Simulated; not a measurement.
# TaO2: S on a O site

Aim: put S on a O site into a supercell of TaO2 (P4_2/mnm host), relax it, and see where its spin, its levels and any extra charge sit.

Method: DFT PBE, scalar-relativistic, plane waves, PAW.

### 1 The starting structure

Symmetry: P4_2/mnm, No. 136, tetragonal system. The conventional cell has a = 5.007 Å, b = 5.007 Å, c = 2.876 Å, α = 90.00°, β = 90.00°, γ = 90.00°. Ta (site symmetry mmm) has 6 O at 2.02 to 2.09 Å in its first shell of neighbours. O (site symmetry m2m) is surrounded by 3 Ta at 2.02 to 2.09 Å.

Structure file:

```cif
data_structure
_symmetry_space_group_name_H-M 'P 1'
_symmetry_Int_Tables_number 1
_cell_length_a 7.6430
_cell_length_b 7.6430
_cell_length_c 11.1620
_cell_angle_alpha 106.911
_cell_angle_beta 107.270
_cell_angle_gamma 98.141
_cell_volume 576.87
loop_
_atom_site_label
_atom_site_type_symbol
_atom_site_fract_x
_atom_site_fract_y
_atom_site_fract_z
_atom_site_occupancy
Ta1 Ta 0.87500 0.00000 0.87500 1
Ta2 Ta 0.62500 0.00000 0.62500 1
Ta3 Ta 0.37500 0.50000 0.87500 1
Ta4 Ta 0.37500 0.00000 0.37500 1
Ta5 Ta 0.12500 0.00000 0.12500 1
Ta6 Ta 0.12500 0.50000 0.62500 1
Ta7 Ta 0.87500 0.50000 0.37500 1
Ta8 Ta 0.62500 0.50000 0.12500 1
Ta9 Ta 0.37500 0.00000 0.87500 1
Ta10 Ta 0.12500 0.00000 0.62500 1
Ta11 Ta 0.87500 0.00000 0.37500 1
Ta12 Ta 0.87500 0.50000 0.87500 1
Ta13 Ta 0.62500 0.50000 0.62500 1
Ta14 Ta 0.62500 0.00000 0.12500 1
Ta15 Ta 0.37500 0.50000 0.37500 1
Ta16 Ta 0.12500 0.50000 0.12500 1
O1 O 0.66104 0.00000 0.94632 1
O2 O 0.41104 0.00000 0.69632 1
O3 O 0.16104 0.50000 0.94632 1
O4 O 0.16104 0.00000 0.44632 1
O5 O 0.91104 0.00000 0.19632 1
O6 O 0.91104 0.50000 0.69632 1
O7 O 0.66104 0.50000 0.44632 1
O8 O 0.41104 0.50000 0.19632 1
O9 O 0.08896 0.00000 0.80368 1
O10 O 0.83896 0.00000 0.55368 1
O11 O 0.58896 0.50000 0.80368 1
O12 O 0.58896 0.00000 0.30368 1
O13 O 0.33896 0.00000 0.05368 1
O14 O 0.33896 0.50000 0.55368 1
O15 O 0.08896 0.50000 0.30368 1
O16 O 0.83896 0.50000 0.05368 1
O17 O 0.94632 0.78528 0.94632 1
O18 O 0.69632 0.78528 0.69632 1
O19 O 0.44632 0.28528 0.94632 1
O20 O 0.44632 0.78528 0.44632 1
O21 O 0.19632 0.78528 0.19632 1
O22 O 0.19632 0.28528 0.69632 1
O23 O 0.94632 0.28528 0.44632 1
O24 O 0.69632 0.28528 0.19632 1
O25 O 0.30368 0.71472 0.80368 1
O26 O 0.05368 0.71472 0.55368 1
O27 O 0.80368 0.71472 0.30368 1
O28 O 0.80368 0.21472 0.80368 1
O29 O 0.55368 0.21472 0.55368 1
O30 O 0.55368 0.71472 0.05368 1
O31 O 0.30368 0.21472 0.30368 1
O32 O 0.05368 0.21472 0.05368 1
```

The runs take a perfect supercell of 48 atoms; the defect goes to fractional position (0.661, 0.000, 0.946).

### 2 The perfect supercell

input.yaml reads:

```yaml
crystal:
  lattice:
    - [5.007146, -5.007146, -2.876101]
    - [-5.007146, -5.007146, 2.876101]
    - [-5.007146, 5.007146, -8.628303]
  atoms:
    - { symbol: Ta, position: [0.875, 0.0, 0.875] }
    - { symbol: Ta, position: [0.625, 0.0, 0.625] }
    - { symbol: Ta, position: [0.375, 0.5, 0.875] }
    - { symbol: Ta, position: [0.375, 0.0, 0.375] }
    - { symbol: Ta, position: [0.125, 0.0, 0.125] }
    - { symbol: Ta, position: [0.125, 0.5, 0.625] }
    - { symbol: Ta, position: [0.875, 0.5, 0.375] }
    - { symbol: Ta, position: [0.625, 0.5, 0.125] }
    - { symbol: Ta, position: [0.375, 0.0, 0.875] }
    - { symbol: Ta, position: [0.125, 0.0, 0.625] }
    - { symbol: Ta, position: [0.875, 0.0, 0.375] }
    - { symbol: Ta, position: [0.875, 0.5, 0.875] }
    - { symbol: Ta, position: [0.625, 0.5, 0.625] }
    - { symbol: Ta, position: [0.625, 0.0, 0.125] }
    - { symbol: Ta, position: [0.375, 0.5, 0.375] }
    - { symbol: Ta, position: [0.125, 0.5, 0.125] }
    - { symbol: O, position: [0.661043, 0.0, 0.946319] }
    - { symbol: O, position: [0.411043, 0.0, 0.696319] }
    - { symbol: O, position: [0.161043, 0.5, 0.946319] }
    - { symbol: O, position: [0.161043, 0.0, 0.446319] }
    - { symbol: O, position: [0.911043, 0.0, 0.196319] }
    - { symbol: O, position: [0.911043, 0.5, 0.696319] }
    - { symbol: O, position: [0.661043, 0.5, 0.446319] }
    - { symbol: O, position: [0.411043, 0.5, 0.196319] }
    - { symbol: O, position: [0.088957, 0.0, 0.803681] }
    - { symbol: O, position: [0.838957, 0.0, 0.553681] }
    - { symbol: O, position: [0.588957, 0.5, 0.803681] }
    - { symbol: O, position: [0.588957, 0.0, 0.303681] }
    - { symbol: O, position: [0.338957, 0.0, 0.053681] }
    - { symbol: O, position: [0.338957, 0.5, 0.553681] }
    - { symbol: O, position: [0.088957, 0.5, 0.303681] }
    - { symbol: O, position: [0.838957, 0.5, 0.053681] }
    - { symbol: O, position: [0.946319, 0.785276, 0.946319] }
    - { symbol: O, position: [0.696319, 0.785276, 0.696319] }
    - { symbol: O, position: [0.446319, 0.285276, 0.946319] }
    - { symbol: O, position: [0.446319, 0.785276, 0.446319] }
    - { symbol: O, position: [0.196319, 0.785276, 0.196319] }
    - { symbol: O, position: [0.196319, 0.285276, 0.696319] }
    - { symbol: O, position: [0.946319, 0.285276, 0.446319] }
    - { symbol: O, position: [0.696319, 0.285276, 0.196319] }
    - { symbol: O, position: [0.303681, 0.714724, 0.803681] }
    - { symbol: O, position: [0.053681, 0.714724, 0.553681] }
    - { symbol: O, position: [0.803681, 0.714724, 0.303681] }
    - { symbol: O, position: [0.803681, 0.214724, 0.803681] }
    - { symbol: O, position: [0.553681, 0.214724, 0.553681] }
    - { symbol: O, position: [0.553681, 0.714724, 0.053681] }
    - { symbol: O, position: [0.303681, 0.214724, 0.303681] }
    - { symbol: O, position: [0.053681, 0.214724, 0.053681] }
basis:
  ecutwfc: 420
  fft_grid_basis: typed
kpoints:
  mp_grid: { grid: [2, 2, 2] }
hamiltonian:
  xc: pbe
  pseudopotentials: { kind: paw }
scf:
  occupations: { method: gaussian, width: 0.05 }
output:
  forces: true
  stress: false
  eigenvalues: true
  bader: false
  write_density: true
  volumetric_format: npy
```

On the command line:

```
$ dft run input.yaml --threads 4 --pin off --max-ram 10240MiB --backend cpu --events-out ev --progress --plain --runs-dir out
```

Log, cut to the lines that bear on the results:

```text
Warning: RAYON_NUM_THREADS=4 ignored (pool sized by the plan → 4); use --threads N
[...]
Pseudopotentials: kind: paw
Pseudopotential: Ta, paw, valence charge 13, recommended cutoff 420 eV (normal), Ta.paw
Pseudopotential: O, paw, valence charge 6, recommended cutoff 420 eV (normal), O.paw
Functional definition: PBE
[...]
Crystal: 48 atoms, lattice volume = 576.866 Å³
Basis set: ecut = 420 eV, 11269 PW (Γ), exchange–correlation on 108×108×150 points (8 copies of the dense FFT grid, shifted against one another)
Bands: 248, of which v1, the nominal top of the filled ones, is band 200 counted from 1 (199 counted from 0)
Symmetry: 32 space group operations
[...]
SCF converged after 6 iterations
Free energy (F): -177118.491564 eV
[...]
E sigma→0 (E₀):  -177118.479464 eV
Entropy (-TS):   -0.024201 eV (-0.504 meV/atom)
Fermi energy:    13.325139 eV
[...]
--- Forces (eV/Å), atoms counted from 1 ---
  atom   1  Ta    -0.00000000     0.00000000     0.00000000
  atom   2  Ta     0.00000000    -0.00000000    -0.00000000
  atom   3  Ta     0.00000000    -0.00000000     0.00000000
  atom   4  Ta    -0.00000000    -0.00000000    -0.00000000
  atom   5  Ta     0.00000000     0.00000000    -0.00000000
  atom   6  Ta    -0.00000000    -0.00000000    -0.00000000
  atom   7  Ta     0.00000000     0.00000000     0.00000000
  atom   8  Ta     0.00000000    -0.00000000    -0.00000000
[...]
--- Band table (eV; the first three rows and the last of 6) ---
[...]
```

Run time: 23 s. Hardware: 4 threads of Arm Neoverse N1, shared host; peak memory 3 GiB.

### 3 Relaxing the defect cell

Atoms within 3.2 Å of the site are nudged at random by about 0.03 Å, and the nearest get small starting moments, so that symmetry and spin can break.

input.yaml reads:

```yaml
crystal:
  lattice:
    - [5.007146, -5.007146, -2.876101]
    - [-5.007146, -5.007146, 2.876101]
    - [-5.007146, 5.007146, -8.628303]
  atoms:
    - { symbol: Ta, position: [0.8769001917, 0.0005319119, 0.8772822401], spin: 0.5 }
    - { symbol: Ta, position: [0.625, 0.0, 0.625] }
    - { symbol: Ta, position: [0.375, 0.5, 0.875] }
    - { symbol: Ta, position: [0.375, 0.0, 0.375] }
    - { symbol: Ta, position: [0.125, 0.0, 0.125] }
    - { symbol: Ta, position: [0.125, 0.5, 0.625] }
    - { symbol: Ta, position: [0.875, 0.5, 0.375] }
    - { symbol: Ta, position: [0.625, 0.5, 0.125] }
    - { symbol: Ta, position: [0.3772072202, -0.007747573, 0.8751790942], spin: 0.5 }
    - { symbol: Ta, position: [0.125, 0.0, 0.625] }
    - { symbol: Ta, position: [0.875, 0.0, 0.375] }
    - { symbol: Ta, position: [0.875, 0.5, 0.875] }
    - { symbol: Ta, position: [0.625, 0.5, 0.625] }
    - { symbol: Ta, position: [0.6254718813, -0.0027677825, 0.125480376], spin: 0.5 }
    - { symbol: Ta, position: [0.375, 0.5, 0.375] }
    - { symbol: Ta, position: [0.125, 0.5, 0.125] }
    - { symbol: S, position: [0.6555945509, -0.0038063306, 0.9437847686], spin: 0.5 }
    - { symbol: O, position: [0.4151271641, 0.0062493094, 0.699565077] }
    - { symbol: O, position: [0.161043, 0.5, 0.946319] }
    - { symbol: O, position: [0.161043, 0.0, 0.446319] }
    - { symbol: O, position: [0.9145027796, -0.0017860684, 0.1978648884] }
    - { symbol: O, position: [0.911043, 0.5, 0.696319] }
    - { symbol: O, position: [0.661043, 0.5, 0.446319] }
    - { symbol: O, position: [0.411043, 0.5, 0.196319] }
    - { symbol: O, position: [0.088957, 0.0, 0.803681] }
    - { symbol: O, position: [0.838957, 0.0, 0.553681] }
    - { symbol: O, position: [0.588957, 0.5, 0.803681] }
    - { symbol: O, position: [0.588957, 0.0, 0.303681] }
    - { symbol: O, position: [0.3389803222, -0.0009780467, 0.0555171249] }
    - { symbol: O, position: [0.338957, 0.5, 0.553681] }
    - { symbol: O, position: [0.088957, 0.5, 0.303681] }
    - { symbol: O, position: [0.838957, 0.5, 0.053681] }
    - { symbol: O, position: [0.9409382638, 0.7870857393, 0.9480972] }
    - { symbol: O, position: [0.6993970938, 0.7846474433, 0.6958525453] }
    - { symbol: O, position: [0.4450459048, 0.2879598711, 0.9436472065] }
    - { symbol: O, position: [0.446319, 0.785276, 0.446319] }
    - { symbol: O, position: [0.196319, 0.785276, 0.196319] }
    - { symbol: O, position: [0.196319, 0.285276, 0.696319] }
    - { symbol: O, position: [0.946319, 0.285276, 0.446319] }
    - { symbol: O, position: [0.6957937222, 0.2900925174, 0.2003922189] }
    - { symbol: O, position: [0.302420402, 0.7064590276, 0.8016042261] }
    - { symbol: O, position: [0.053681, 0.714724, 0.553681] }
    - { symbol: O, position: [0.803681, 0.714724, 0.303681] }
    - { symbol: O, position: [0.8034584493, 0.2115421783, 0.8045233969] }
    - { symbol: O, position: [0.553681, 0.214724, 0.553681] }
    - { symbol: O, position: [0.5488348568, 0.7150967328, 0.0534006521] }
    - { symbol: O, position: [0.303681, 0.214724, 0.303681] }
    - { symbol: O, position: [0.0490387017, 0.2129217737, 0.0503620931] }
magnetization:
  spin_polarized: true
basis:
  ecutwfc: 420
  fft_grid_basis: typed
kpoints:
  mp_grid: { grid: [2, 2, 2] }
hamiltonian:
  xc: pbe
  pseudopotentials: { kind: paw }
scf:
  occupations: { method: gaussian, width: 0.05 }
output:
  forces: true
  stress: false
  eigenvalues: false
  bader: false
  write_density: false
  volumetric_format: npy
  populations: true
relax:
  adjacent_minimum: "off"
  max_steps: 30
  f_tol: 0.05
```

On the command line:

```
$ dft run input.yaml --threads 4 --pin off --max-ram 10240MiB --backend cpu --events-out ev --progress --plain --runs-dir out
```

Log:

```text
settings of this run that can trade accuracy for cost: output.eigenvalues: false. Do not mix this run's numbers with those of runs without the same settings; the input reference describes each key
Warning: RAYON_NUM_THREADS=4 ignored (pool sized by the plan → 4); use --threads N
Engine: dft, aarch64-unknown-linux-gnu
Pseudopotentials: kind: paw
Pseudopotential: Ta, paw, valence charge 13, recommended cutoff 420 eV (normal), Ta.paw
Pseudopotential: S, paw, valence charge 6, recommended cutoff 420 eV (normal), S.paw
Pseudopotential: O, paw, valence charge 6, recommended cutoff 420 eV (normal), O.paw
Functional definition: PBE
  parameter kappa = 0.804
  parameter beta = 0.06672455060314922
  exchange = pbe_x(kappa = kappa, mu = beta*pi^2/3)
  correlation = pbe_c(beta = beta)
Crystal: 48 atoms, lattice volume = 576.866 Å³
Basis set: ecut = 420 eV, 11269 PW (Γ), exchange–correlation on 108×108×150 points (8 copies of the dense FFT grid, shifted against one another)
Bands: 249, of which v1, the nominal top of the filled ones, is band 200 counted from 1 (199 counted from 0)
Symmetry: 1 space group operations
Space group: P1 (ITA 1), of the structure as read, at distance tolerance 8.3e-5 Å
Magnetic group: BNS 1.1 (UNI 1), of the structure as read, at distance tolerance 8.3e-5 Å
k-points: 8
Non-local potential: Ta, projectors of the file, l = 0: 3, l = 1: 2, l = 2: 2, l = 3: 1
Non-local potential: S, projectors of the file, l = 0: 2, l = 1: 2, l = 2: 2
Non-local potential: O, projectors of the file, l = 0: 2, l = 1: 2, l = 2: 1
PAW form: soft (Blöchl's): semilocal exchange-correlation on the pseudo side does not see the compensation charge
PAW one-centre angular grid: Ta, 590 points (default); XC on 64 Gauss nodes
PAW one-centre angular grid: S, 110 points (default); XC on 64 Gauss nodes
PAW one-centre angular grid: O, 110 points (default); XC on 64 Gauss nodes
Initial density: superposition of atomic densities (chi_scale 0.1, normalization cell, long waves kept (reshape's long-wave potential 0.24 eV rms))
Starting moments: Σ|m| = 2 μB on 4 of 48 sites
Initial wavefunctions: pseudopotential atomic-orbital guess
Functional: x = pbe(κ = 0.804, μ = 0.2195149727645171), c = pbe(β = 0.06672455060314922)
SCF iter   1: F=—  HF=-177447.015800 eV  |F-HF|=—  |Δ(HF+E_count)|=         —  Δρ=3.14e-2 (↑2.95e-2 ↓3.14e-2)  dr2=3.61e1  dr2_m=6.40e-2  M=0.879 μB ∫|m|=1.172 μB  β_m=0.30  ethr=3.10e-3  ⟨swp⟩=5.0  Hψ=15088  notcnv=0  defer=190
Mixer restart at iter 1: flushing history
preconditioner: auto → Kerker (q_TF=auto, 2.567 Å⁻¹)  [metal: Δε(μ)=0.045 eV  Ē_g=11.161 eV  σ=0.050 eV  W_gap=0.47  n_scr=168 (ndim 8)  ℏωp=25.5 eV  f_vac=0.000  D(μ)=9.05/eV (n_scr^D=40)]
spin=Collinear: Kerker preconditioning applied to the charge; magnetization (m = ρ↑ − ρ↓) channel mixes plain (no charge-response kernel on spin).
SCF iter   2: F=—  HF=-177448.772225 eV  |F-HF|=—  |Δ(HF+E_count)|=    1.76e0  Δρ=2.42e-2 (↑2.24e-2 ↓2.42e-2)  dr2=2.39e1  dr2_m=3.62e-2  M=0.924 μB ∫|m|=1.137 μB  β_m=0.65  ethr=3.10e-3  ⟨swp⟩=1.7  Hψ=4611  notcnv=0  defer=260
SCF iter   3: F=—  HF=-177447.796372 eV  |F-HF|=—  |Δ(HF+E_count)|=   9.76e-1  Δρ=7.67e-3 (↑7.52e-3 ↓7.67e-3)  dr2=2.17e0  dr2_m=8.91e-3  M=0.629 μB ∫|m|=0.801 μB  β_m=0.62  ethr=3.10e-3  ⟨swp⟩=2.9  Hψ=6495  notcnv=0  defer=654
SCF iter   4: F=—  HF=-177447.802461 eV  |F-HF|=—  |Δ(HF+E_count)|=   6.09e-3  Δρ=4.87e-3 (↑4.87e-3 ↓3.80e-3)  dr2=6.47e-1  dr2_m=9.72e-3  M=0.349 μB ∫|m|=0.550 μB  β_m=0.81  ethr=5.42e-4  ⟨swp⟩=2.8  Hψ=5960  notcnv=0  defer=631
SCF iter   5: F=—  HF=-177448.228423 eV  |F-HF|=—  |Δ(HF+E_count)|=   4.26e-1  Δρ=2.07e-3 (↑2.07e-3 ↓1.72e-3)  dr2=1.56e-1  dr2_m=1.74e-3  M=0.197 μB ∫|m|=0.340 μB  β_m=0.91  ethr=1.62e-4  ⟨swp⟩=3.1  Hψ=6817  notcnv=0  defer=631
SCF iter   6: F=—  HF=-177448.249640 eV  |F-HF|=—  |Δ(HF+E_count)|=         —  Δρ=1.22e-3 (↑9.88e-4 ↓1.22e-3)  dr2=9.89e-2  dr2_m=3.96e-4  M=0.071 μB ∫|m|=0.120 μB  β_m=0.91  ethr=3.89e-5  ⟨swp⟩=2.2  Hψ=6044  notcnv=0  defer=631
[... 117 lines left out ...]
    - { symbol: O, position: [0.15493354292704542, 0.4988160391766715, 0.9468704477192116] }
    - { symbol: O, position: [0.16632970227364474, -0.003090436869405272, 0.4381156243940711] }
    - { symbol: O, position: [0.9287806120466479, 0.0007692726653952819, 0.19936520042094305] }
    - { symbol: O, position: [0.9036854989286827, 0.49353845003213404, 0.692676988449322] }
    - { symbol: O, position: [0.6595538881737266, 0.5013125833315165, 0.44681678525320606] }
    - { symbol: O, position: [0.4107180227655505, 0.5062537941248737, 0.20105194243713764] }
    - { symbol: O, position: [0.08416078045309316, -0.002867003045725791, 0.7728191323586716] }
    - { symbol: O, position: [0.8361097890604483, 0.0019373684386554402, 0.5530225133476759] }
    - { symbol: O, position: [0.5853365752691306, 0.49964636744212665, 0.8026661792690016] }
    - { symbol: O, position: [0.5977547810549485, -0.004343688994917522, 0.315808010389912] }
    - { symbol: O, position: [0.3734633120729185, 0.002018546741284266, 0.0782204995043431] }
    - { symbol: O, position: [0.33881627792577507, 0.5047162570186053, 0.5555097558837976] }
    - { symbol: O, position: [0.08857488898865731, 0.5012766297575307, 0.30440146514240474] }
    - { symbol: O, position: [0.8329443407320338, 0.4913099128230445, 0.05040353513800401] }
    - { symbol: O, position: [0.9498441536055711, 0.7711949277036114, 0.9425250809090499] }
    - { symbol: O, position: [0.6983673906020745, 0.7862744355748906, 0.6896717318931744] }
    - { symbol: O, position: [0.42187170764900694, 0.2841844215608472, 0.9490112662653254] }
    - { symbol: O, position: [0.4483445601732313, 0.789081676289114, 0.45261110775141417] }
    - { symbol: O, position: [0.1979484507857671, 0.7879751730176361, 0.19371592739232807] }
    - { symbol: O, position: [0.19934041041110784, 0.2899438648011986, 0.6968448553603953] }
    - { symbol: O, position: [0.9510446621823698, 0.29142085038183674, 0.44764728152627825] }
    - { symbol: O, position: [0.6955967337526783, 0.2874343749999616, 0.20167148888647424] }
    - { symbol: O, position: [0.280938351227504, 0.7161670333502442, 0.8086897533047073] }
    - { symbol: O, position: [0.05558819656695721, 0.7134014079216306, 0.552149084241733] }
    - { symbol: O, position: [0.8034322241748957, 0.707549339754223, 0.2996623809213197] }
    - { symbol: O, position: [0.8127195224341833, 0.20858780471060887, 0.7996444631803876] }
    - { symbol: O, position: [0.5453434552240529, 0.21202250141402623, 0.5499240153367886] }
    - { symbol: O, position: [0.5505889183544649, 0.7099542042722489, 0.05645870325806774] }
    - { symbol: O, position: [0.30870767286845413, 0.21472676481591962, 0.30519448302127583] }
    - { symbol: O, position: [0.0635790325373535, 0.2256129247806591, 0.053910797992455475] }
--- Löwdin populations: 48 sites ---
  site symbol       q [e]    m [muB]
     0     Ta     11.9005    -0.0000
     1     Ta     11.4796    -0.0000
     2     Ta     11.5772    -0.0000
     3     Ta     11.5120    -0.0000
     4     Ta     11.7144    -0.0000
     5     Ta     11.5515     0.0000
     6     Ta     11.5279    -0.0000
     7     Ta     11.5530    -0.0000
     8     Ta     11.6907     0.0000
     9     Ta     11.4993    -0.0000
    10     Ta     11.7758     0.0000
    11     Ta     11.5453     0.0000
    12     Ta     11.5563     0.0000
    13     Ta     11.6865     0.0000
    14     Ta     11.5512    -0.0000
    15     Ta     11.5417    -0.0000
    16      S      6.2268     0.0000
    17      O      6.6966     0.0000
    18      O      6.6663    -0.0000
    19      O      6.6317     0.0000
    20      O      6.6461    -0.0000
    21      O      6.6680    -0.0000
    22      O      6.6627     0.0000
    23      O      6.6631     0.0000
    24      O      6.5716     0.0000
    25      O      6.6606     0.0000
    26      O      6.6739    -0.0000
    27      O      6.6199     0.0000
    28      O      6.6049    -0.0000
    29      O      6.6712    -0.0000
    30      O      6.6706    -0.0000
    31      O      6.6715     0.0000
    32      O      6.6393     0.0000
    33      O      6.6708    -0.0000
    34      O      6.6552     0.0000
    35      O      6.6738     0.0000
    36      O      6.6877     0.0000
    37      O      6.6640     0.0000
    38      O      6.6712    -0.0000
    39      O      6.6664     0.0000
    40      O      6.6589    -0.0000
    41      O      6.6692     0.0000
    42      O      6.6698     0.0000
    43      O      6.6860     0.0000
    44      O      6.6781     0.0000
    45      O      6.6613    -0.0000
    46      O      6.6727    -0.0000
    47      O      6.6382     0.0000
  spilling = 0.004172 (of n_electrons = 400.000000)
settings of this run that can trade accuracy for cost: output.eigenvalues: false. Do not mix this run's numbers with those of runs without the same settings; the input reference describes each key
```

Run time: 41 min. Hardware: 4 threads of Arm Neoverse N1, shared host; peak memory 4 GiB.

| step | energy from step 1 (eV) | largest force component (eV/Å) |
| --- | --- | --- |
| 1 | 0.000 | 6.471 |
| 2 | -2.310 | 1.371 |
| 3 | -2.506 | 1.488 |
| 4 | -2.797 | 0.515 |
| 5 | -2.693 | 1.393 |
| 6 | -2.867 | 0.216 |
| 7 | -2.889 | 0.432 |
| 8 | -2.912 | 0.245 |
| 9 | -2.932 | 0.374 |
| 10 | -2.977 | 0.451 |
| 11 | -2.598 | 1.852 |
| 12 | -3.022 | 0.319 |
| 13 | -3.061 | 0.273 |
| 14 | -2.936 | 0.922 |
| 15 | -3.096 | 0.130 |
| 16 | -3.044 | 0.257 |
| 17 | -3.104 | 0.072 |
| 18 | -3.101 | 0.168 |
| 19 | -3.106 | 0.055 |
| 20 | -3.106 | 0.046 |

[end of part 1 of 3]
